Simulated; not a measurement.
# AlBrH₃OSi radical: a few steps of dynamics

Aim: follow AlBrH₃OSi radical for 20 steps at constant energy (500 K) and see how far bonds stretch and how energy moves between motion and potential.

Method: r2SCAN/6-31G* with D4 dispersion; program: unnamed code, Gaussian basis.

## Step 1: Structure used throughout

An earlier PBE0-D4 in a triple-zeta def2 set relaxation fixed the geometry.

7 atoms, charge 0, spin multiplicity 2.

Atoms are counted from 1 here; the program's logs count them from 0.

Bond lengths: Si1–O2 1.631 Å, Si1–H5 1.486 Å, Si1–H6 1.486 Å, Si1–H7 1.486 Å, O2–Al3 1.676 Å, Al3–Br4 2.275 Å. Angles: O2–Si1–H5 110.2°, O2–Si1–H6 109.6°, O2–Si1–H7 109.6°, H5–Si1–H6 109.1°, H5–Si1–H7 109.1°, H6–Si1–H7 109.1°, Si1–O2–Al3 175.4°, O2–Al3–Br4 119.4°.

## Step 2: The run

Contents of in.yaml:

```yaml
crystal:
  periodic: [false, false, false]
  atoms:
    - {symbol: Si, position_ang: [0.219735, 1.113727, 0.067150]}
    - {symbol: O, position_ang: [0.164805, -0.487228, 0.371472]}
    - {symbol: Al, position_ang: [0.042756, -2.146668, 0.568374]}
    - {symbol: Br, position_ang: [-1.082061, -3.376064, -0.980821]}
    - {symbol: H, position_ang: [-0.507939, 1.422896, -1.190979]}
    - {symbol: H, position_ang: [-0.410472, 1.857374, 1.188847]}
    - {symbol: H, position_ang: [1.634375, 1.547965, -0.069543]}
basis:
  gaussian: {orbitals: "6-31G*"}
magnetization: {spin_polarized: true, initial_magnetization: 1}
hamiltonian: {xc: {name: r2SCAN}, dispersion: d4}
md: {timestep: 1 fs, n_steps: 20, ensemble: nve, temperature: 500, initial_velocities: maxwell_boltzmann, seed: 682}
```

Started as:

```console
> dft run in.yaml --threads 4 --pin off --events-out ev --progress --plain --max-ram 10444MiB
```

The program printed:

```text
Functional definition: r2SCAN
  name "r2SCAN"
  cite "Furness, Kaplan, Ning, Perdew & Sun, J. Phys. Chem. Lett. 11, 8208 (2020) doi:10.1021/acs.jpclett.0c02405"
  cite "Furness, Kaplan, Ning, Perdew & Sun, J. Phys. Chem. Lett. 11, 9248 (2020) doi:10.1021/acs.jpclett.0c03077"
  parent r2scan
  parameter k0 = 0.174
  parameter k1 = 0.065
  parameter a1 = 4.9479
  exchange = r2scan_x(k0 = k0, k1 = k1, a1 = a1)
  correlation = r2scan_c
1031 factors; their error is unknown
mean field evaluation 1: about -86601.5154 eV, gradient 4.1e1 eV
mean field evaluation 2: about -86534.1850 eV, gradient 1.2e2 eV
mean field evaluation 4: about -86607.5425 eV, gradient 7.5e0 eV
mean field evaluation 8: about -86607.7948 eV, gradient 1.3e-1 eV
mean field evaluation 16: about -86607.7431 eV, gradient 5.6e-5 eV
mean field -86607.74312951 eV, -3182.7758551726 hartree, gradient 5.7e-5 eV, S^2 0.753121; 0 other end points of the search recorded, 0 dependent functions left out
the calculation of the forces begins
reference -86607.74314472 eV, -3182.7758557317 hartree; 37, 36 occupied and 57, 58 virtual orbitals, 1031 factors
md step     0: t =     0.00 fs  T =   500.0 K  F+E_penalty+E_count = -86607.78374936 eV  E_kin = 0.323150 eV  conserved = -86607.46059937 eV  (31 SCF iters)
these checks for a lower state are left out or cut short: starts, cluster_reference, orbital_swaps, neighbouring_geometries, increment
1031 factors; their error is unknown
mean field -86607.74144753 eV, -3182.7757933612 hartree, gradient 1.3e-5 eV, S^2 0.753140; 0 other end points of the search recorded, 0 dependent functions left out
the calculation of the forces begins
reference -86607.74146274 eV, -3182.7757939201 hartree; 37, 36 occupied and 57, 58 virtual orbitals, 1031 factors
md step     1: t =     1.00 fs  T =   497.4 K  F+E_penalty+E_count = -86607.78205308 eV  E_kin = 0.321494 eV  conserved = -86607.46055943 eV  (33 SCF iters, 3 dispersion substeps)
these checks for a lower state are left out or cut short: starts, cluster_reference, orbital_swaps, neighbouring_geometries, increment
1031 factors; their error is unknown
mean field -86607.72557159 eV, -3182.7752099312 hartree, gradient 1.2e-5 eV, S^2 0.753162; 0 other end points of the search recorded, 0 dependent functions left out
the calculation of the forces begins
reference -86607.72558680 eV, -3182.7752104900 hartree; 37, 36 occupied and 57, 58 virtual orbitals, 1031 factors
md step     2: t =     2.00 fs  T =   473.4 K  F+E_penalty+E_count = -86607.76616612 eV  E_kin = 0.305933 eV  conserved = -86607.46023305 eV  (34 SCF iters, 3 dispersion substeps)
these checks for a lower state are left out or cut short: starts, cluster_reference, orbital_swaps, neighbouring_geometries, increment
1031 factors; their error is unknown
mean field evaluation 32: about -86607.7548 eV, gradient 5.0e-1 eV
mean field -86607.70069214 eV, -3182.7742956282 hartree, gradient 1.2e-5 eV, S^2 0.753186; 0 other end points of the search recorded, 0 dependent functions left out
the calculation of the forces begins
reference -86607.70070735 eV, -3182.7742961871 hartree; 37, 36 occupied and 57, 58 virtual orbitals, 1031 factors
md step     3: t =     3.00 fs  T =   435.5 K  F+E_penalty+E_count = -86607.74127596 eV  E_kin = 0.281463 eV  conserved = -86607.45981269 eV  (33 SCF iters, 3 dispersion substeps)
these checks for a lower state are left out or cut short: starts, cluster_reference, orbital_swaps, neighbouring_geometries, increment
1031 factors; their error is unknown
mean field -86607.67345623 eV, -3182.7732947268 hartree, gradient 2.6e-5 eV, S^2 0.753212; 0 other end points of the search recorded, 0 dependent functions left out
the calculation of the forces begins
reference -86607.67347144 eV, -3182.7732952860 hartree; 37, 36 occupied and 57, 58 virtual orbitals, 1031 factors
md step     4: t =     4.00 fs  T =   393.8 K  F+E_penalty+E_count = -86607.71402366 eV  E_kin = 0.254524 eV  conserved = -86607.45950012 eV  (33 SCF iters, 3 dispersion substeps)
these checks for a lower state are left out or cut short: starts, cluster_reference, orbital_swaps, neighbouring_geometries, increment
1031 factors; their error is unknown
mean field -86607.64881981 eV, -3182.7723893553 hartree, gradient 2.5e-5 eV, S^2 0.753241; 0 other end points of the search recorded, 0 dependent functions left out
the calculation of the forces begins
reference -86607.64883505 eV, -3182.7723899153 hartree; 37, 36 occupied and 57, 58 virtual orbitals, 1031 factors
md step     5: t =     5.00 fs  T =   355.8 K  F+E_penalty+E_count = -86607.68935989 eV  E_kin = 0.229951 eV  conserved = -86607.45940924 eV  (32 SCF iters, 3 dispersion substeps)
these checks for a lower state are left out or cut short: starts, cluster_reference, orbital_swaps, neighbouring_geometries, increment
1031 factors; their error is unknown
mean field -86607.62824057 eV, -3182.7716330820 hartree, gradient 2.5e-5 eV, S^2 0.753271; 0 other end points of the search recorded, 0 dependent functions left out
the calculation of the forces begins
reference -86607.62825583 eV, -3182.7716336430 hartree; 37, 36 occupied and 57, 58 virtual orbitals, 1031 factors
md step     6: t =     6.00 fs  T =   323.7 K  F+E_penalty+E_count = -86607.66874178 eV  E_kin = 0.209209 eV  conserved = -86607.45953235 eV  (33 SCF iters, 3 dispersion substeps)
these checks for a lower state are left out or cut short: starts, cluster_reference, orbital_swaps, neighbouring_geometries, increment
1031 factors; their error is unknown
mean field evaluation 64: about -86607.6098 eV, gradient 1.3e-4 eV
mean field -86607.60983201 eV, -3182.7709565801 hartree, gradient 2.4e-5 eV, S^2 0.753302; 0 other end points of the search recorded, 0 dependent functions left out
the calculation of the forces begins
reference -86607.60984731 eV, -3182.7709571422 hartree; 37, 36 occupied and 57, 58 virtual orbitals, 1031 factors
md step     7: t =     7.00 fs  T =   294.8 K  F+E_penalty+E_count = -86607.65028729 eV  E_kin = 0.190542 eV  conserved = -86607.45974509 eV  (34 SCF iters, 3 dispersion substeps)
these checks for a lower state are left out or cut short: starts, cluster_reference, orbital_swaps, neighbouring_geometries, increment
1031 factors; their error is unknown
mean field -86607.59037481 eV, -3182.7702415412 hartree, gradient 2.4e-5 eV, S^2 0.753334; 0 other end points of the search recorded, 0 dependent functions left out
the calculation of the forces begins
reference -86607.59039014 eV, -3182.7702421046 hartree; 37, 36 occupied and 57, 58 virtual orbitals, 1031 factors
md step     8: t =     8.00 fs  T =   264.5 K  F+E_penalty+E_count = -86607.63078276 eV  E_kin = 0.170929 eV  conserved = -86607.45985384 eV  (34 SCF iters, 3 dispersion substeps)
these checks for a lower state are left out or cut short: starts, cluster_reference, orbital_swaps, neighbouring_geometries, increment
1031 factors; their error is unknown
mean field -86607.56836131 eV, -3182.7694325599 hartree, gradient 2.3e-5 eV, S^2 0.753365; 0 other end points of the search recorded, 0 dependent functions left out
the calculation of the forces begins
reference -86607.56837668 eV, -3182.7694331246 hartree; 37, 36 occupied and 57, 58 virtual orbitals, 1031 factors
md step     9: t =     9.00 fs  T =   230.6 K  F+E_penalty+E_count = -86607.60872386 eV  E_kin = 0.149027 eV  conserved = -86607.45969734 eV  (33 SCF iters, 3 dispersion substeps)
these checks for a lower state are left out or cut short: starts, cluster_reference, orbital_swaps, neighbouring_geometries, increment
1031 factors; their error is unknown
mean field -86607.54640818 eV, -3182.7686257971 hartree, gradient 2.3e-5 eV, S^2 0.753395; 0 other end points of the search recorded, 0 dependent functions left out
the calculation of the forces begins
reference -86607.54642357 eV, -3182.7686263629 hartree; 37, 36 occupied and 57, 58 virtual orbitals, 1031 factors
md step    10: t =    10.00 fs  T =   197.2 K  F+E_penalty+E_count = -86607.58672767 eV  E_kin = 0.127443 eV  conserved = -86607.45928497 eV  (34 SCF iters, 3 dispersion substeps)
these checks for a lower state are left out or cut short: starts, cluster_reference, orbital_swaps, neighbouring_geometries, increment
1031 factors; their error is unknown
mean field -86607.53094785 eV, -3182.7680576405 hartree, gradient 2.2e-5 eV, S^2 0.753422; 0 other end points of the search recorded, 0 dependent functions left out
the calculation of the forces begins
reference -86607.53096327 eV, -3182.7680582071 hartree; 37, 36 occupied and 57, 58 virtual orbitals, 1031 factors
md step    11: t =    11.00 fs  T =   173.9 K  F+E_penalty+E_count = -86607.57122543 eV  E_kin = 0.112361 eV  conserved = -86607.45886405 eV  (33 SCF iters, 3 dispersion substeps)
these checks for a lower state are left out or cut short: starts, cluster_reference, orbital_swaps, neighbouring_geometries, increment
1031 factors; their error is unknown
mean field evaluation 96: about -86607.5279 eV, gradient 2.4e-1 eV
mean field -86607.52837458 eV, -3182.7679630746 hartree, gradient 1.3e-5 eV, S^2 0.753447; 0 other end points of the search recorded, 0 dependent functions left out
the calculation of the forces begins
reference -86607.52839001 eV, -3182.7679636416 hartree; 37, 36 occupied and 57, 58 virtual orbitals, 1031 factors
md step    12: t =    12.00 fs  T =   169.9 K  F+E_penalty+E_count = -86607.56861034 eV  E_kin = 0.109837 eV  conserved = -86607.45877384 eV  (29 SCF iters, 3 dispersion substeps)
these checks for a lower state are left out or cut short: starts, cluster_reference, orbital_swaps, neighbouring_geometries, increment
1031 factors; their error is unknown
mean field -86607.53998573 eV, -3182.7683897765 hartree, gradient 2.3e-5 eV, S^2 0.753470; 0 other end points of the search recorded, 0 dependent functions left out
the calculation of the forces begins
reference -86607.54000116 eV, -3182.7683903434 hartree; 37, 36 occupied and 57, 58 virtual orbitals, 1031 factors
md step    13: t =    13.00 fs  T =   187.3 K  F+E_penalty+E_count = -86607.58017985 eV  E_kin = 0.121040 eV  conserved = -86607.45913975 eV  (33 SCF iters, 3 dispersion substeps)
these checks for a lower state are left out or cut short: starts, cluster_reference, orbital_swaps, neighbouring_geometries, increment
1031 factors; their error is unknown
mean field -86607.56018074 eV, -3182.7691319296 hartree, gradient 2.4e-5 eV, S^2 0.753490; 0 other end points of the search recorded, 0 dependent functions left out
the calculation of the forces begins
reference -86607.56019616 eV, -3182.7691324962 hartree; 37, 36 occupied and 57, 58 virtual orbitals, 1031 factors
md step    14: t =    14.00 fs  T =   217.6 K  F+E_penalty+E_count = -86607.60033508 eV  E_kin = 0.140605 eV  conserved = -86607.45973002 eV  (33 SCF iters, 3 dispersion substeps)
these checks for a lower state are left out or cut short: starts, cluster_reference, orbital_swaps, neighbouring_geometries, increment
1031 factors; their error is unknown
mean field -86607.57994405 eV, -3182.7698582177 hartree, gradient 2.6e-5 eV, S^2 0.753507; 0 other end points of the search recorded, 0 dependent functions left out
the calculation of the forces begins
reference -86607.57995945 eV, -3182.7698587837 hartree; 37, 36 occupied and 57, 58 virtual orbitals, 1031 factors
md step    15: t =    15.00 fs  T =   247.4 K  F+E_penalty+E_count = -86607.62006327 eV  E_kin = 0.159904 eV  conserved = -86607.46015919 eV  (32 SCF iters, 3 dispersion substeps)
these checks for a lower state are left out or cut short: starts, cluster_reference, orbital_swaps, neighbouring_geometries, increment
1031 factors; their error is unknown
mean field evaluation 128: about -86607.5926 eV, gradient 9.2e-6 eV
mean field -86607.59262822 eV, -3182.7703243525 hartree, gradient 9.2e-6 eV, S^2 0.753523; 0 other end points of the search recorded, 0 dependent functions left out
the calculation of the forces begins
reference -86607.59264361 eV, -3182.7703249180 hartree; 37, 36 occupied and 57, 58 virtual orbitals, 1031 factors
md step    16: t =    16.00 fs  T =   266.9 K  F+E_penalty+E_count = -86607.63271964 eV  E_kin = 0.172507 eV  conserved = -86607.46021309 eV  (34 SCF iters, 3 dispersion substeps)
these checks for a lower state are left out or cut short: starts, cluster_reference, orbital_swaps, neighbouring_geometries, increment
1031 factors; their error is unknown
mean field -86607.59730006 eV, -3182.7704960394 hartree, gradient 9.7e-6 eV, S^2 0.753539; 0 other end points of the search recorded, 0 dependent functions left out
the calculation of the forces begins
reference -86607.59731544 eV, -3182.7704966045 hartree; 37, 36 occupied and 57, 58 virtual orbitals, 1031 factors
md step    17: t =    17.00 fs  T =   274.5 K  F+E_penalty+E_count = -86607.63737118 eV  E_kin = 0.177415 eV  conserved = -86607.45995586 eV  (34 SCF iters, 3 dispersion substeps)
these checks for a lower state are left out or cut short: starts, cluster_reference, orbital_swaps, neighbouring_geometries, increment
1031 factors; their error is unknown
mean field -86607.59788988 eV, -3182.7705177147 hartree, gradient 9.9e-6 eV, S^2 0.753554; 0 other end points of the search recorded, 0 dependent functions left out
the calculation of the forces begins
reference -86607.59790525 eV, -3182.7705182798 hartree; 37, 36 occupied and 57, 58 virtual orbitals, 1031 factors
1031 factors; their error is unknown
mean field evaluation 160: about -86607.5979 eV, gradient 7.5e-5 eV
mean field -86607.59788988 eV, -3182.7705177147 hartree, gradient 1.0e-5 eV, S^2 0.753554; 1 other end points of the search recorded, 0 dependent functions left out
the calculation of the forces begins
reference -86607.59790525 eV, -3182.7705182798 hartree; 37, 36 occupied and 57, 58 virtual orbitals, 1031 factors
md step    18: t =    18.00 fs  T =   275.9 K  F+E_penalty+E_count = -86607.63794408 eV  E_kin = 0.178333 eV  conserved = -86607.45961118 eV  (32 SCF iters, 3 dispersion substeps)
these checks for a lower state are left out or cut short: starts, cluster_reference, orbital_swaps, neighbouring_geometries, increment
1031 factors; their error is unknown
mean field -86607.59977793 eV, -3182.7705870992 hartree, gradient 9.8e-6 eV, S^2 0.753569; 0 other end points of the search recorded, 0 dependent functions left out
the calculation of the forces begins
reference -86607.59979331 eV, -3182.7705876645 hartree; 37, 36 occupied and 57, 58 virtual orbitals, 1031 factors
md step    19: t =    19.00 fs  T =   279.1 K  F+E_penalty+E_count = -86607.63981110 eV  E_kin = 0.180415 eV  conserved = -86607.45939655 eV  (34 SCF iters, 3 dispersion substeps)
these checks for a lower state are left out or cut short: starts, cluster_reference, orbital_swaps, neighbouring_geometries, increment
1031 factors; their error is unknown
mean field -86607.60634363 eV, -3182.7708283845 hartree, gradient 9.4e-6 eV, S^2 0.753585; 0 other end points of the search recorded, 0 dependent functions left out
the calculation of the forces begins
reference -86607.60635903 eV, -3182.7708289502 hartree; 37, 36 occupied and 57, 58 virtual orbitals, 1031 factors
1031 factors; their error is unknown
mean field evaluation 192: about -86607.6063 eV, gradient 3.4e-4 eV
mean field -86607.60634363 eV, -3182.7708283845 hartree, gradient 9.6e-6 eV, S^2 0.753585; 1 other end points of the search recorded, 0 dependent functions left out
the calculation of the forces begins
reference -86607.60635903 eV, -3182.7708289502 hartree; 37, 36 occupied and 57, 58 virtual orbitals, 1031 factors
md step    20: t =    20.00 fs  T =   289.2 K  F+E_penalty+E_count = -86607.64634590 eV  E_kin = 0.186921 eV  conserved = -86607.45942518 eV  (32 SCF iters, 3 dispersion substeps)
Total energy: -86607.64636130 eV, -3182.7722990065 hartree
Atom 0 at     0.264125     1.207859     0.084268 Å, force    -0.604266    -0.695444    -0.745614 eV/Å
Atom 1 at     0.081750    -0.449561     0.371247 Å, force     0.406793     0.160887     0.145958 eV/Å
Atom 2 at     0.080022    -2.180233     0.601730 Å, force    -0.345284     1.039229    -0.664016 eV/Å
Atom 3 at    -1.095187    -3.410281    -0.996565 Å, force     0.299554     0.230997     0.422369 eV/Å
Atom 4 at    -0.514329     1.545790    -1.196805 Å, force     0.369350    -0.145050     0.660198 eV/Å
Atom 5 at    -0.336159     2.026608     1.196486 Å, force     0.252678    -0.267547    -0.128230 eV/Å
Atom 6 at     1.690897     1.646139    -0.189521 Å, force    -0.378824    -0.323071     0.309335 eV/Å
Dipole moment:     0.275795     0.116817     0.364728 e Å
```

Wall time 82 s (4 threads of Arm Neoverse V1, shared host).

## Step 3: The trajectory

Step by step, with energies from the first frame:

| time (fs) | T (K) | potential (meV) | conserved (meV) | Si1–H5 (Å) |
| --- | --- | --- | --- | --- |
| 0.0 | 500 | 0.0 | 0.00 | 1.486 |
| 1.0 | 497 | 1.7 | 0.04 | 1.499 |
| 2.0 | 473 | 17.6 | 0.37 | 1.512 |
| 3.0 | 435 | 42.5 | 0.79 | 1.522 |
| 4.0 | 394 | 69.7 | 1.10 | 1.527 |
| 5.0 | 356 | 94.4 | 1.19 | 1.527 |
| 6.0 | 324 | 115.0 | 1.07 | 1.521 |
| 7.0 | 295 | 133.5 | 0.85 | 1.510 |
| 8.0 | 264 | 153.0 | 0.74 | 1.495 |
| 9.0 | 231 | 175.0 | 0.90 | 1.479 |
| 10.0 | 197 | 197.0 | 1.31 | 1.465 |
| 11.0 | 174 | 212.5 | 1.73 | 1.455 |
| 12.0 | 170 | 215.1 | 1.82 | 1.451 |
| 13.0 | 187 | 203.6 | 1.46 | 1.455 |
| 14.0 | 218 | 183.4 | 0.87 | 1.465 |
| 15.0 | 247 | 163.7 | 0.44 | 1.480 |
| 16.0 | 267 | 151.0 | 0.39 | 1.497 |
| 17.0 | 275 | 146.4 | 0.64 | 1.513 |
| 18.0 | 276 | 145.8 | 0.99 | 1.527 |
| 19.0 | 279 | 143.9 | 1.20 | 1.535 |
| 20.0 | 289 | 137.4 | 1.17 | 1.537 |

Positions (Å) and forces (eV/Å) at 20.0 fs:

```xyz
7

Si    0.264    1.208    0.084   -0.604   -0.695   -0.746
O     0.082   -0.450    0.371    0.407    0.161    0.146
Al    0.080   -2.180    0.602   -0.345    1.039   -0.664
Br   -1.095   -3.410   -0.997    0.300    0.231    0.422
H    -0.514    1.546   -1.197    0.369   -0.145    0.660
H    -0.336    2.027    1.196    0.253   -0.268   -0.128
H     1.691    1.646   -0.190   -0.379   -0.323    0.309
```

## Step 4: Summary of results

| quantity | value |
| --- | --- |
| length | 20 steps of 1.0 fs |
| temperature, first and last frame | 500, 289 K |
| temperature, second half | mean 234 K, from 170 to 289 K |
| swing of the potential | 215 meV |
| largest change of the conserved energy | 1.82 meV |
| range of Si1–H5 | 1.451 to 1.537 Å |

In words: The conserved energy moves by 1.82 meV, 0.8 % of the potential's swing, so the step is short enough for this stretch. Si1–H5 swings most, by 0.09 Å; no bond breaks. A run of 20 fs gives no averages.
